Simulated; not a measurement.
Crystal: LiRh.

```
CELL_PARAMETERS angstrom
2.65230 0.00000 0.00000
-1.32615 2.29696 0.00000
0.00000 0.00000 4.32660
ATOMIC_POSITIONS crystal
Rh 0.66667 0.33333 0.00000
Li 0.00000 0.00000 0.50000
```

The cell comes from a database or a generator and needn't be the stable form of this composition.

```yaml
Program: an electronic-structure code
Task: relaxation of cell and atoms
Functional: PBEsol
Dispersion: D4
Potentials_or_basis: built-in PAW
Cutoff: "420 eV (not typed: the program's choice for these potentials)"
k_mesh: 11 × 11 × 6
Occupations: fermi-dirac, width 0.05 eV
Spin: no spin polarisation
```

At the start: volume 13.18 Å³/atom.

Q: Where does the relaxation end?

A: It ends after 5 steps and the volume is 12.67 Å³/atom (-3.9 %); space group P-6m2 (No. 187, to 0.05 Å).

The path:
```
step  energy change (eV)  largest force (eV/Å)  volume (Å³)
   1              0.0000                0.0000        26.36
   2             -0.0132                0.0000        25.00
   3             -0.0170                0.0000        25.37
   4             -0.0170                0.0000        25.34
   5             -0.0167                0.0000        25.34
```

Final structure:
```
CELL_PARAMETERS angstrom
2.61628 0.00000 0.00000
-1.30814 2.26577 0.00000
0.00000 0.00000 4.27403
ATOMIC_POSITIONS crystal
Rh 0.66667 0.33333 0.00000
Li 0.00000 0.00000 0.50000
```

Caveat: the plane-wave basis is chosen anew once the cell has moved, so the energies of steps on either side of that aren't comparable; the PAW data sets come from PBE, with cores solved anew for the run's functional, which leaves a small shift of forces and pressure.

The PBEsol+D4 cell relaxation behind this (2 atoms in its input) took 15 s (wall time) on 2 threads of Intel Xeon at 2.5 GHz (Skylake/Cascade Lake), with a peak memory of 0.35 GiB. Launch command: `dft run input.yaml --threads 2 --pin off --max-ram 5632MiB --backend cpu --events-out ev --progress --plain --runs-dir out`. The host was shared with other jobs. The program was a development build.
